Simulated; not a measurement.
# CH₅AlBF: single points with varied inputs

How do the results and run time of CH₅AlBF respond when the settings are drawn wide?

The runs use an electronic-structure code, Gaussian basis; the settings change from run to run.

### Step 1. The relaxed structure

An earlier PBE0-D4 in a triple-zeta def2 set relaxation fixed the geometry.

9 atoms, charge 0, spin multiplicity 1.

Atoms are counted from 1 here; the program's logs count them from 0.

Bond lengths: F1–C2 1.475 Å, C2–B3 1.552 Å, C2–H5 1.094 Å, C2–H6 1.094 Å, B3–Al4 2.127 Å, B3–H7 1.193 Å, Al4–H8 1.592 Å, Al4–H9 1.592 Å. Angles: F1–C2–B3 105.5°, F1–C2–H5 104.7°, F1–C2–H6 104.7°, B3–C2–H5 115.9°, B3–C2–H6 115.9°, H5–C2–H6 108.9°, C2–B3–Al4 91.9°, C2–B3–H7 120.1°, Al4–B3–H7 148.0°, B3–Al4–H8 119.8°, B3–Al4–H9 119.9°, H8–Al4–H9 119.9°.

### Step 2. rPW86-PBE/aug-pcseg-2

Set apart from the defaults: atoms shaken by 0.15 Å, finite nuclei, a point charge of 1.00 e beside it, rVV10 dispersion, the search for lower states set to off.

Input file in.yaml:

```yaml
crystal:
  periodic: [false, false, false]
  atoms:
    - {symbol: F, position_ang: [-0.920863, 1.153022, 0.009158]}
    - {symbol: C, position_ang: [0.620360, 0.782222, -0.626650]}
    - {symbol: B, position_ang: [1.199667, -0.299193, -0.217751]}
    - {symbol: Al, position_ang: [-0.801981, -0.978254, 0.555083]}
    - {symbol: H, position_ang: [0.316595, 1.007602, -1.680413]}
    - {symbol: H, position_ang: [0.610850, 1.933616, -0.209709]}
    - {symbol: H, position_ang: [2.438737, -0.617866, -0.629212]}
    - {symbol: H, position_ang: [-1.627276, -2.145785, 0.028343]}
    - {symbol: H, position_ang: [-1.185212, -1.022647, 2.302450]}
basis:
  gaussian: {orbitals: aug-pcseg-2, nuclear_model: gaussian, point_charges: [{charge: 1.00, position_ang: [7.258, 0.903, 0.158]}]}
hamiltonian: {xc: {name: rPW86-PBE}, dispersion: rvv10}
scf: {lower_state_search: off}
```

The run is started by

```sh
$ dft run in.yaml --threads 2 --pin off --events-out ev --progress --plain --max-ram 4352MiB
```

The log of the run:

```text
Functional definition: rPW86-PBE+rVV10
  name "rPW86-PBE+rVV10"
  cite "Murray, Lee & Langreth, J. Chem. Theory Comput. 5, 2754 (2009) doi:10.1021/ct900365q"
  cite "Perdew, Burke & Ernzerhof, Phys. Rev. Lett. 77, 3865 (1996) doi:10.1103/PhysRevLett.77.3865"
  cite "Vydrov & Van Voorhis, J. Chem. Phys. 133, 244103 (2010) doi:10.1063/1.3521275"
  cite "Sabatini, Gorni & de Gironcoli, Phys. Rev. B 87, 041108(R) (2013) doi:10.1103/PhysRevB.87.041108"
  parent "pbe"
  exchange = rpw86_x
  correlation = pbe_c + rvv10(6.3, 0.0093)
these checks for a lower state are left out or cut short: stability, starts, cluster_reference, orbital_swaps, neighbouring_geometries, increment
1216 factors; their error is unknown
mean field evaluation 1: about -11107.0314 eV, gradient 7.0e1 eV
mean field evaluation 2: about -11042.6951 eV, gradient 1.3e2 eV
mean field evaluation 4: about -11118.2353 eV, gradient 1.5e1 eV
mean field evaluation 8: about -11119.2181 eV, gradient 4.8e-1 eV
mean field evaluation 16: about -11119.1719 eV, gradient 1.2e-3 eV
mean field -11119.17193844 eV, -408.6220318924 hartree, gradient 6.9e-6 eV, S^2 0.000000; 0 other end points of the search recorded, 0 dependent functions left out
reference -11119.17209783 eV, -408.6220377498 hartree; 19, 19 occupied and 284, 284 virtual orbitals, 1216 factors
Total energy: -11119.17209783 eV, -408.6220377498 hartree
Checks for a lower state left out: stability, starts, cluster_reference, orbital_swaps, neighbouring_geometries, increment
```

Run time: 6 s. Hardware: 2 threads of AMD EPYC 7B13, shared host; peak memory 0.45 GiB.

### Step 3. wB97X/cc-pVDZ

Input file in.yaml:

```yaml
crystal:
  periodic: [false, false, false]
  atoms:
    - {symbol: F, position_ang: [-1.055357, 0.826781, -0.082438]}
    - {symbol: C, position_ang: [0.339151, 0.986663, -0.535970]}
    - {symbol: B, position_ang: [1.057456, -0.331150, -0.142044]}
    - {symbol: Al, position_ang: [-0.723074, -1.131871, 0.702986]}
    - {symbol: H, position_ang: [0.260444, 1.184960, -1.608843]}
    - {symbol: H, position_ang: [0.691841, 1.891697, -0.032884]}
    - {symbol: H, position_ang: [2.214299, -0.480325, -0.391119]}
    - {symbol: H, position_ang: [-1.681499, -2.042065, -0.184361]}
    - {symbol: H, position_ang: [-1.014661, -0.950988, 2.257574]}
basis:
  gaussian: {orbitals: cc-pVDZ}
hamiltonian: {xc: {name: wB97X}}
output: {forces: true}
```

Launched as before.

The log of the run (excerpt; [...] marks lines left out):

```text
Functional definition: wB97X
  name "wB97X"
  cite "Chai & Head-Gordon, J. Chem. Phys. 128, 084106 (2008) doi:10.1063/1.2834918"
  cite "Becke, J. Chem. Phys. 107, 8554 (1997) doi:10.1063/1.475007"
[...]
  # The coefficients of nought are those of the uniform gas.
[...]
      + exact_x_lr(omega)
[...]
      + integral(e_c_pw_opposite_spin*poly(b97_u_opposite, 1, cos1, cos2, cos3, cos4))
785 factors; integrals over basis functions are off by at most 1.3e-3 eV
271 factors; integrals over basis functions are off by at most 9.9e-6 eV
[...]
mean field -11105.97611104 eV, -408.1370941799 hartree, gradient 6.9e-5 eV, S^2 0.000000; 0 other end points of the search recorded, 0 dependent functions left out
[...]
reference -11105.97607489 eV, -408.1370928511 hartree; 19, 19 occupied and 66, 66 virtual orbitals, 785 factors
Total energy: -11105.97607489 eV, -408.1370928511 hartree
Atom 0 at    -1.055357     0.826781    -0.082438 Å, force    -0.175056    -0.063070     0.075938 eV/Å
Atom 1 at     0.339151     0.986663    -0.535970 Å, force     0.005038     0.152748    -0.069181 eV/Å
Atom 2 at     1.057456    -0.331150    -0.142044 Å, force    -0.115748    -0.202012     0.123391 eV/Å
Atom 3 at    -0.723074    -1.131871     0.702986 Å, force    -0.077519    -0.095871     0.063839 eV/Å
Atom 4 at     0.260444     1.184960    -1.608843 Å, force    -0.000418     0.044228    -0.279927 eV/Å
Atom 5 at     0.691841     1.891697    -0.032884 Å, force     0.111399     0.226612     0.127860 eV/Å
Atom 6 at     2.214299    -0.480325    -0.391119 Å, force     0.290145    -0.031724    -0.065743 eV/Å
Atom 7 at    -1.681499    -2.042065    -0.184361 Å, force    -0.031650    -0.036334    -0.033793 eV/Å
Atom 8 at    -1.014661    -0.950988     2.257574 Å, force    -0.006192     0.005423     0.057616 eV/Å
Dipole moment:     0.395618     0.429292    -0.300335 e Å
```

It took 3.4 s on 2 threads of AMD EPYC 7B13, shared host.

Largest force 0.299 eV/Å, dipole 3.15 D.

### Step 4. B3LYP/cc-pVDZ

This run has coordinates scaled by 0.96, a grid of angular degree 11, D3(BJ) with three-body dispersion.

Input file in.yaml:

```yaml
crystal:
  periodic: [false, false, false]
  atoms:
    - {symbol: F, position_ang: [-1.013142, 0.793710, -0.079141]}
    - {symbol: C, position_ang: [0.325585, 0.947196, -0.514531]}
    - {symbol: B, position_ang: [1.015157, -0.317904, -0.136362]}
    - {symbol: Al, position_ang: [-0.694151, -1.086596, 0.674867]}
    - {symbol: H, position_ang: [0.250026, 1.137561, -1.544490]}
    - {symbol: H, position_ang: [0.664167, 1.816029, -0.031569]}
    - {symbol: H, position_ang: [2.125727, -0.461112, -0.375474]}
    - {symbol: H, position_ang: [-1.614239, -1.960382, -0.176987]}
    - {symbol: H, position_ang: [-0.974074, -0.912949, 2.167271]}
basis:
  gaussian: {orbitals: cc-pVDZ, final_grid: {core_spheres: 5, valence_spheres: 4, degree: 11}}
hamiltonian: {xc: {name: B3LYP}, dispersion: d3bjatm}
output: {forces: true}
```

Same command.

The log of the run (excerpt; [...] marks lines left out):

```text
Functional definition: B3LYP
  name "B3LYP"
  cite "Stephens, Devlin, Chabalowski & Frisch, J. Phys. Chem. 98, 11623 (1994) doi:10.1021/j100096a001"
  cite "Becke, Phys. Rev. A 38, 3098 (1988) doi:10.1103/PhysRevA.38.3098"
  cite "Lee, Yang & Parr, Phys. Rev. B 37, 785 (1988) doi:10.1103/PhysRevB.37.785"
  cite "Vosko, Wilk & Nusair, Can. J. Phys. 58, 1200 (1980) doi:10.1139/p80-159"
[...]
785 factors; integrals over basis functions are off by at most 1.1e-3 eV
[...]
mean field -11107.45856144 eV, -408.1915732270 hartree, gradient 2.9e-5 eV, S^2 0.000000; 0 other end points of the search recorded, 0 dependent functions left out
[...]
reference -11107.45884101 eV, -408.1915835012 hartree; 19, 19 occupied and 66, 66 virtual orbitals, 785 factors
Total energy: -11107.73001040 eV, -408.2015487924 hartree
Atom 0 at    -1.013142     0.793710    -0.079141 Å, force    -2.535078     0.276376     0.570617 eV/Å
Atom 1 at     0.325585     0.947196    -0.514531 Å, force     0.676526     0.204059    -0.275215 eV/Å
Atom 2 at     1.015157    -0.317904    -0.136362 Å, force     0.553002    -1.146064     0.363025 eV/Å
Atom 3 at    -0.694151    -1.086596     0.674867 Å, force    -0.017293    -0.501536     0.229324 eV/Å
Atom 4 at     0.250026     1.137561    -1.544490 Å, force    -0.107244     0.262903    -2.007769 eV/Å
Atom 5 at     0.664167     1.816029    -0.031569 Å, force     0.715547     1.611736     0.999997 eV/Å
Atom 6 at     2.125727    -0.461112    -0.375474 Å, force     1.532592    -0.264708    -0.300905 eV/Å
Atom 7 at    -1.614239    -1.960382    -0.176987 Å, force    -0.618710    -0.564564    -0.556724 eV/Å
Atom 8 at    -0.974074    -0.912949     2.167271 Å, force    -0.199342     0.121800     0.977649 eV/Å
Dipole moment:     0.321003     0.442422    -0.285821 e Å
```

Wall time 0.9 s (2 threads of AMD EPYC 7B13, shared host).

Largest force 2.613 eV/Å, dipole 2.96 D.

### Step 5. B97M-V/pcseg-2

This run has multiplicity 3, atoms shaken by 0.08 Å.

Input file in.yaml:

```yaml
crystal:
  periodic: [false, false, false]
  atoms:
    - {symbol: F, position_ang: [-1.042533, 0.730493, -0.017478]}
    - {symbol: C, position_ang: [0.292015, 0.887511, -0.373581]}
    - {symbol: B, position_ang: [1.093464, -0.416386, -0.077467]}
    - {symbol: Al, position_ang: [-0.695218, -1.092688, 0.573862]}
    - {symbol: H, position_ang: [0.270324, 1.276305, -1.656692]}
    - {symbol: H, position_ang: [0.725109, 1.921761, -0.086602]}
    - {symbol: H, position_ang: [2.260370, -0.547643, -0.270384]}
    - {symbol: H, position_ang: [-1.657051, -1.979682, -0.222093]}
    - {symbol: H, position_ang: [-1.149518, -0.932858, 2.134785]}
basis:
  gaussian: {orbitals: pcseg-2}
magnetization: {spin_polarized: true, initial_magnetization: 2}
hamiltonian: {xc: {name: B97M-V}}
output: {forces: true}
```

Same command.

The log of the run (excerpt; [...] marks lines left out):

```text
Functional definition: B97M-V
  name "B97M-V"
  cite "Mardirossian & Head-Gordon, J. Chem. Phys. 142, 074111 (2015) doi:10.1063/1.4907719"
  cite "Becke, J. Chem. Phys. 107, 8554 (1997) doi:10.1063/1.475007"
  cite "Vydrov & Van Voorhis, J. Chem. Phys. 133, 244103 (2010) doi:10.1063/1.3521275"
  # Of w^i u^j: cxij and so on, Table III.
[...]
  gx(w, u) = cx00 + cx01*u + cx02*u^2 + (cx10 + cx11*u)*w
  gss(w, u) = css00 + css02*u^2 + css10*w + (css32*w^3 + css42*w^4)*u^2
  gos(w, u) = cos00 + cos01*u + cos03*u^3 + cos10*w + cos32*w^3*u^2
[...]
      + integral(e_c_pw_mod_opposite_spin*gos(b97_w_opposite, b97_u_opposite)) + vv10(b, c)
1013 factors; their error is unknown
[...]
mean field -11103.35428010 eV, -408.0407436699 hartree, gradient 6.8e-5 eV, S^2 2.008427; 0 other end points of the search recorded, 0 dependent functions left out
[...]
Total energy: -11103.35436581 eV, -408.0407468195 hartree
Atom 0 at    -1.042533     0.730493    -0.017478 Å, force    -1.598532     0.406647     0.484708 eV/Å
Atom 1 at     0.292015     0.887511    -0.373581 Å, force     2.104865     2.884486    -4.092495 eV/Å
Atom 2 at     1.093464    -0.416386    -0.077467 Å, force     2.228391     0.974568    -0.724361 eV/Å
Atom 3 at    -0.695218    -1.092688     0.573862 Å, force    -1.522975     0.124757     1.563033 eV/Å
Atom 4 at     0.270324     1.276305    -1.656692 Å, force    -0.214513    -1.632068     2.795227 eV/Å
Atom 5 at     0.725109     1.921761    -0.086602 Å, force    -0.929690    -1.834129     0.773731 eV/Å
Atom 6 at     2.260370    -0.547643    -0.270384 Å, force    -0.365139    -0.421215     0.232796 eV/Å
Atom 7 at    -1.657051    -1.979682    -0.222093 Å, force    -0.178588    -0.459471    -0.660121 eV/Å
Atom 8 at    -1.149518    -0.932858     2.134785 Å, force     0.476181    -0.043576    -0.372518 eV/Å
Dipole moment:     0.065961     0.279177    -0.139358 e Å
```

Run time: 14 s. Hardware: 2 threads of AMD EPYC 7B13, shared host; peak memory 0.42 GiB.

Largest force 5.431 eV/Å, dipole 1.53 D, ⟨S²⟩ 2.008.

### Step 6. SVWN5/pcseg-2

Options: atoms shaken by 0.15 Å, a point charge of 1.00 e beside it, high accuracy.

Input file in.yaml:

```yaml
crystal:
  periodic: [false, false, false]
  atoms:
    - {symbol: F, position_ang: [-0.899242, 0.838289, 0.002880]}
    - {symbol: C, position_ang: [0.514488, 1.003058, -0.805857]}
    - {symbol: B, position_ang: [0.792820, -0.138076, -0.118594]}
    - {symbol: Al, position_ang: [-0.672577, -1.157414, 0.780251]}
    - {symbol: H, position_ang: [-0.053796, 1.481217, -1.656208]}
    - {symbol: H, position_ang: [0.944996, 1.884340, 0.086566]}
    - {symbol: H, position_ang: [2.364046, -0.516120, -0.279014]}
    - {symbol: H, position_ang: [-1.573881, -2.050745, -0.274110]}
    - {symbol: H, position_ang: [-0.983976, -1.109635, 2.285572]}
basis:
  gaussian: {orbitals: pcseg-2, point_charges: [{charge: 1.00, position_ang: [5.783, 0.230, 0.234]}]}
hamiltonian: {xc: {name: SVWN5}}
accuracy: high
output: {forces: true}
```

Same command.

The log of the run (excerpt; [...] marks lines left out):

```text
Functional definition: SVWN5
  name "SVWN5"
  cite "Dirac, Proc. Camb. Phil. Soc. 26, 376 (1930) doi:10.1017/S0305004100016108"
  cite "Slater, Phys. Rev. 81, 385 (1951) doi:10.1103/PhysRev.81.385"
  cite "Vosko, Wilk & Nusair, Can. J. Phys. 58, 1200 (1980) doi:10.1139/p80-159"
[...]
3575 factors; integrals over basis functions are off by at most 6.3e-9 eV
[...]
mean field -11041.41062006 eV, -405.7643561504 hartree, gradient 8.3e-8 eV, S^2 0.000000; 0 other end points of the search recorded, 0 dependent functions left out
[...]
reference -11041.41062478 eV, -405.7643563238 hartree; 19, 19 occupied and 175, 175 virtual orbitals, 3575 factors
Total energy: -11041.41062478 eV, -405.7643563238 hartree
Atom 0 at    -0.899242     0.838289     0.002880 Å, force    -2.295251     1.264841     0.321727 eV/Å
Atom 1 at     0.514488     1.003058    -0.805857 Å, force    -2.934023     6.599156     0.507393 eV/Å
Atom 2 at     0.792820    -0.138076    -0.118594 Å, force     7.648635    -5.959791     0.885791 eV/Å
Atom 3 at    -0.672577    -1.157414     0.780251 Å, force    -1.259315    -0.354761    -0.713184 eV/Å
Atom 4 at    -0.053796     1.481217    -1.656208 Å, force     1.625988    -0.391716     0.131764 eV/Å
Atom 5 at     0.944996     1.884340     0.086566 Å, force    -0.767448    -2.085700    -2.484188 eV/Å
Atom 6 at     2.364046    -0.516120    -0.279014 Å, force    -2.195960     0.767072     0.301819 eV/Å
Atom 7 at    -1.573881    -2.050745    -0.274110 Å, force     0.428202     0.246661     0.376838 eV/Å
Atom 8 at    -0.983976    -1.109635     2.285572 Å, force    -0.058177    -0.003179     0.706351 eV/Å
Dipole moment:    -0.310947     0.442584    -0.186376 e Å
```

Run time: 12 s. Hardware: 2 threads of AMD EPYC 7B13, shared host; peak memory 0.91 GiB.

Largest force 9.737 eV/Å, dipole 2.75 D.

[end of part 1 of 2]
